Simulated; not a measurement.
# KZnF3: a K vacancy, part 3 of 3

Aim: put a K vacancy into a supercell of KZnF3, relax it, and see where its spin, its levels and any extra charge sit.

DFT PBE, scalar-relativistic, plane waves, PAW. Earlier steps stand in the parts before.

## (5) Energy-resolved densities of the defect cell

File input.yaml:

```yaml
crystal:
  lattice:
    - [8.1, 0.0, 0.0]
    - [0.0, 8.1, 0.0]
    - [0.0, 0.0, 8.1]
  atoms:
    - { symbol: K, position: [0.0005839236, -0.000434998, 0.4998143327] }
    - { symbol: K, position: [0.0005868693, 0.4999839619, -8.81924e-05] }
    - { symbol: K, position: [0.0004982549, 0.4998015643, 0.4998121983] }
    - { symbol: K, position: [0.5001506122, -0.0004194448, -0.0004055298] }
    - { symbol: K, position: [0.5003692554, -0.0005857581, 0.4999549586] }
    - { symbol: K, position: [0.5002884945, 0.4998233292, -0.0003560918] }
    - { symbol: K, position: [0.5002845128, 0.4999447208, 0.4999441486] }
    - { symbol: Zn, position: [0.2479393022, 0.2472604375, 0.2473633918], spin: 0.05 }
    - { symbol: Zn, position: [0.2476178061, 0.2472383353, 0.7523667803], spin: 0.05 }
    - { symbol: Zn, position: [0.2476588683, 0.7523371232, 0.2472426652], spin: 0.05 }
    - { symbol: Zn, position: [0.2478508699, 0.7523121455, 0.7522212586], spin: 0.05 }
    - { symbol: Zn, position: [0.7529689353, 0.2473801128, 0.2478305148], spin: 0.05 }
    - { symbol: Zn, position: [0.7526387265, 0.2476506505, 0.7527027372], spin: 0.05 }
    - { symbol: Zn, position: [0.7526795423, 0.752461813, 0.247607773], spin: 0.05 }
    - { symbol: Zn, position: [0.7529134317, 0.7525163077, 0.7525656738], spin: 0.05 }
    - { symbol: F, position: [0.2572924657, 0.2560543486, -0.0001652993], spin: 0.02 }
    - { symbol: F, position: [0.2516011784, 0.2514953622, 0.4998880814], spin: 0.03 }
    - { symbol: F, position: [0.2576003674, 0.742787991, -0.0002356013], spin: 0.02 }
    - { symbol: F, position: [0.2514852721, 0.7480917667, 0.4997116312], spin: 0.03 }
    - { symbol: F, position: [0.7432993886, 0.2565744138, 0.0002921806], spin: 0.03 }
    - { symbol: F, position: [0.7489474452, 0.2517691688, 0.5003301089], spin: 0.03 }
    - { symbol: F, position: [0.7431108823, 0.7430431864, 0.0002354532], spin: 0.02 }
    - { symbol: F, position: [0.7490521023, 0.7483690534, 0.499920316], spin: 0.03 }
    - { symbol: F, position: [0.0002167953, 0.2567752078, 0.2571301104], spin: 0.02 }
    - { symbol: F, position: [0.0002220462, 0.2562235971, 0.7427723511], spin: 0.02 }
    - { symbol: F, position: [0.0001254462, 0.7427996496, 0.2565875155], spin: 0.02 }
    - { symbol: F, position: [0.0004344607, 0.7428918847, 0.7428143339], spin: 0.02 }
    - { symbol: F, position: [0.5005146337, 0.2514295815, 0.2513953921], spin: 0.03 }
    - { symbol: F, position: [0.5000745176, 0.2519749346, 0.7486148023], spin: 0.03 }
    - { symbol: F, position: [0.5002665925, 0.7480818691, 0.2514342332], spin: 0.03 }
    - { symbol: F, position: [0.5001742357, 0.7478060416, 0.7481215403], spin: 0.03 }
    - { symbol: F, position: [0.2580112698, -0.0001293112, 0.2573575607], spin: 0.02 }
    - { symbol: F, position: [0.2578243043, -0.000262728, 0.7420953772], spin: 0.02 }
    - { symbol: F, position: [0.2512993591, 0.4996583817, 0.2506220898], spin: 0.03 }
    - { symbol: F, position: [0.2510361482, 0.4998314716, 0.7489364525], spin: 0.03 }
    - { symbol: F, position: [0.7431883773, 2.53754e-05, 0.2574170197], spin: 0.02 }
    - { symbol: F, position: [0.7425387439, 4.35711e-05, 0.7426063831], spin: 0.02 }
    - { symbol: F, position: [0.7491801744, 0.499848052, 0.2513451179], spin: 0.03 }
    - { symbol: F, position: [0.7493551358, 0.5000478465, 0.7493136138], spin: 0.03 }
magnetization:
  spin_polarized: true
basis:
  ecutwfc: 420
  fft_grid_basis: typed
kpoints:
  mp_grid: { grid: [2, 2, 2] }
hamiltonian:
  xc: pbe
scf:
  occupations: { method: gaussian, width: 0.05 }
  n_extra_bands: 15
output:
  forces: true
  stress: false
  eigenvalues: true
  bader: false
  write_density: false
  volumetric_format: npy
  populations: true
  band_densities:
    - { e_range: [-0.25, 0.25] }
    - { e_range: [-1.2, 0.0] }
    - { e_range: [0.0, 1.2] }
  dos:
    e_range: [-30, 8]
    de: 0.02
    method: { smearing: { sigma: 0.03, scheme: gaussian } }
    projected: { site_lists: { F: [F], K: [K], Zn: [Zn] } }
checkpoint:
  read: start.run
  write: ck
  compress: false
  write_wavefunctions: false
  write_every: 100000
```

Command:

```sh
dft run input.yaml --threads 4 --pin off --max-ram 10240MiB --backend cpu --events-out ev --progress --plain --runs-dir out
```

Log (excerpt; [...] marks lines left out):

```text
Warning: the band count 179 (scf.n_extra_bands) hosts the net moment |M| = 1.0100 μB (N_el = 327) but caps the reachable moment at 2·n_bands − N_el = 31.0000 μB, below the 204 bands that the automatic rule leaves for it — a moment growing past the seed, or the majority channel's smearing [...]
Warning: checkpoint.read: spin seed differs: saved eb705cae309f…, current 828e8103fb3e…; the loaded state replaces the seed-built initial guess (but the starting_ns of a DFT+U solve that opens without the state's occupation matrices), so the run may converge into the producing seed's [...]
Warning: RAYON_NUM_THREADS=4 ignored (pool sized by the plan → 4); use --threads N
[...]
    27      F      7.7093     0.0288
    28      F      7.7095     0.0285
    29      F      7.7096     0.0283
    30      F      7.7098     0.0280
    31      F      7.7106     0.0262
    32      F      7.7106     0.0263
    33      F      7.7097     0.0282
    34      F      7.7097     0.0282
    35      F      7.7103     0.0268
    36      F      7.7105     0.0263
    37      F      7.7093     0.0288
    38      F      7.7096     0.0281
  spilling = 0.004432 (of n_electrons = 327.000000)
--- Band densities, each state counted as filled ---
  window                                       electrons  max residual (eV)  cut levels
  e_range: [-0.25, 0.25]             1.375000 + 1.375000             1.0e-6           0
  e_range: [-1.2, 0]                 9.750000 + 9.500000             2.1e-6           0
  e_range: [0, 1.2]                  0.000000 + 1.375000             1.0e-6           0
```

It took 1.8 min on 4 threads of Arm Neoverse V2, shared host; peak memory 2.8 GiB.

A state near the Fermi level.

The state is spread through the supercell, as for a shallow or band-like state: about 30 % lies on the atoms within 3.2 Å of the site, which are 30 % of all atoms. Its character is F 2p (65 %) and Zn 3d (35 %). The perfect supercell's gap is 3.9 eV at this level.

## (6) The defect with charge -1

File input.yaml:

```yaml
crystal:
  lattice:
    - [8.1, 0.0, 0.0]
    - [0.0, 8.1, 0.0]
    - [0.0, 0.0, 8.1]
  atoms:
    - { symbol: K, position: [0.0005839236, -0.000434998, 0.4998143327] }
    - { symbol: K, position: [0.0005868693, 0.4999839619, -8.81924e-05] }
    - { symbol: K, position: [0.0004982549, 0.4998015643, 0.4998121983] }
    - { symbol: K, position: [0.5001506122, -0.0004194448, -0.0004055298] }
    - { symbol: K, position: [0.5003692554, -0.0005857581, 0.4999549586] }
    - { symbol: K, position: [0.5002884945, 0.4998233292, -0.0003560918] }
    - { symbol: K, position: [0.5002845128, 0.4999447208, 0.4999441486] }
    - { symbol: Zn, position: [0.2479393022, 0.2472604375, 0.2473633918] }
    - { symbol: Zn, position: [0.2476178061, 0.2472383353, 0.7523667803] }
    - { symbol: Zn, position: [0.2476588683, 0.7523371232, 0.2472426652] }
    - { symbol: Zn, position: [0.2478508699, 0.7523121455, 0.7522212586] }
    - { symbol: Zn, position: [0.7529689353, 0.2473801128, 0.2478305148], spin: 0.05 }
    - { symbol: Zn, position: [0.7526387265, 0.2476506505, 0.7527027372] }
    - { symbol: Zn, position: [0.7526795423, 0.752461813, 0.247607773] }
    - { symbol: Zn, position: [0.7529134317, 0.7525163077, 0.7525656738] }
    - { symbol: F, position: [0.2572924657, 0.2560543486, -0.0001652993], spin: 0.2 }
    - { symbol: F, position: [0.2516011784, 0.2514953622, 0.4998880814] }
    - { symbol: F, position: [0.2576003674, 0.742787991, -0.0002356013], spin: 0.2 }
    - { symbol: F, position: [0.2514852721, 0.7480917667, 0.4997116312] }
    - { symbol: F, position: [0.7432993886, 0.2565744138, 0.0002921806], spin: 0.2 }
    - { symbol: F, position: [0.7489474452, 0.2517691688, 0.5003301089] }
    - { symbol: F, position: [0.7431108823, 0.7430431864, 0.0002354532], spin: 0.2 }
    - { symbol: F, position: [0.7490521023, 0.7483690534, 0.499920316] }
    - { symbol: F, position: [0.0002167953, 0.2567752078, 0.2571301104], spin: 0.2 }
    - { symbol: F, position: [0.0002220462, 0.2562235971, 0.7427723511], spin: 0.2 }
    - { symbol: F, position: [0.0001254462, 0.7427996496, 0.2565875155], spin: 0.2 }
    - { symbol: F, position: [0.0004344607, 0.7428918847, 0.7428143339], spin: 0.2 }
    - { symbol: F, position: [0.5005146337, 0.2514295815, 0.2513953921] }
    - { symbol: F, position: [0.5000745176, 0.2519749346, 0.7486148023] }
    - { symbol: F, position: [0.5002665925, 0.7480818691, 0.2514342332] }
    - { symbol: F, position: [0.5001742357, 0.7478060416, 0.7481215403] }
    - { symbol: F, position: [0.2580112698, -0.0001293112, 0.2573575607], spin: 0.2 }
    - { symbol: F, position: [0.2578243043, -0.000262728, 0.7420953772], spin: 0.2 }
    - { symbol: F, position: [0.2512993591, 0.4996583817, 0.2506220898] }
    - { symbol: F, position: [0.2510361482, 0.4998314716, 0.7489364525] }
    - { symbol: F, position: [0.7431883773, 2.53754e-05, 0.2574170197], spin: 0.2 }
    - { symbol: F, position: [0.7425387439, 4.35711e-05, 0.7426063831], spin: 0.2 }
    - { symbol: F, position: [0.7491801744, 0.499848052, 0.2513451179] }
    - { symbol: F, position: [0.7493551358, 0.5000478465, 0.7493136138] }
magnetization:
  spin_polarized: true
total_charge: -1
basis:
  ecutwfc: 420
  fft_grid_basis: typed
kpoints:
  mp_grid: { grid: [2, 2, 2] }
hamiltonian:
  xc: pbe
scf:
  occupations: { method: gaussian, width: 0.05 }
output:
  forces: true
  stress: false
  eigenvalues: true
  bader: true
  write_density: true
  volumetric_format: npy
  populations: true
```

Command:

```sh
dft run input.yaml --threads 4 --pin off --max-ram 10240MiB --backend cpu --events-out ev --progress --plain --runs-dir out
```

Log (excerpt; [...] marks lines left out):

```text
Warning: RAYON_NUM_THREADS=4 ignored (pool sized by the plan → 4); use --threads N
[...]
[... 5 set-up lines as earlier in the session ...]
[...]
Crystal: 39 atoms, lattice volume = 531.441 Å³
Basis set: ecut = 420 eV, 10395 PW (Γ), exchange–correlation on 120×120×120 points (8 copies of the dense FFT grid, shifted against one another)
[...]
WARN: the starting moments were not kept: the SCF closed with an absolute magnetisation of 1.8e-5 μB, where they sum to 2.45 μB in size (13 sites). That is at most 0.1 of that sum. Measured as dr2_m measures the in/out step, that magnetisation stands 2.2e-11 eV from none, at or under the [...]
    25      F     -0.7798     0.0035     0.0000
    26      F     -0.7797     0.0035     0.0000
    27      F     -0.7892     0.0027     0.0000
    28      F     -0.7892     0.0027     0.0000
    29      F     -0.7892     0.0027     0.0000
    30      F     -0.7892     0.0027     0.0000
    31      F     -0.7798     0.0035     0.0000
    32      F     -0.7799     0.0035     0.0000
    33      F     -0.7892     0.0027     0.0000
    34      F     -0.7893     0.0027     0.0000
    35      F     -0.7799     0.0035     0.0000
    36      F     -0.7799     0.0035     0.0000
    37      F     -0.7893     0.0027     0.0000
    38      F     -0.7891     0.0027     0.0000
  estimated error of the sums over rays = 2.5e-4 e
```

Run time: 1.9 min. Hardware: 4 threads of Arm Neoverse V2, shared host; peak memory 2.9 GiB.

## (7) What came out

This closing draws on all 3 parts.

| quantity | value |
| --- | --- |
| gap of the perfect supercell on its mesh | 3.86 eV |
| neutral defect | moment 0.98 μB, largest force 0.04 eV/Å |
| charge -1 | moment 0.00 μB, largest force 0.06 eV/Å |

**Reading.** The supercell carries 1.0 μB. The unpaired spin is spread through the supercell, as for a shallow or band-like state: about 30 % lies on the atoms within 3.2 Å of the site, which are 30 % of all atoms. The state is spread through the supercell, as for a shallow or band-like state: about 30 % lies on the atoms within 3.2 Å of the site, which are 30 % of all atoms. Its character is F 2p (65 %) and Zn 3d (35 %). In a cell this small the defect feels its images, so levels broaden into bands. A semilocal functional narrows the host's gap and tends to spread defect states.
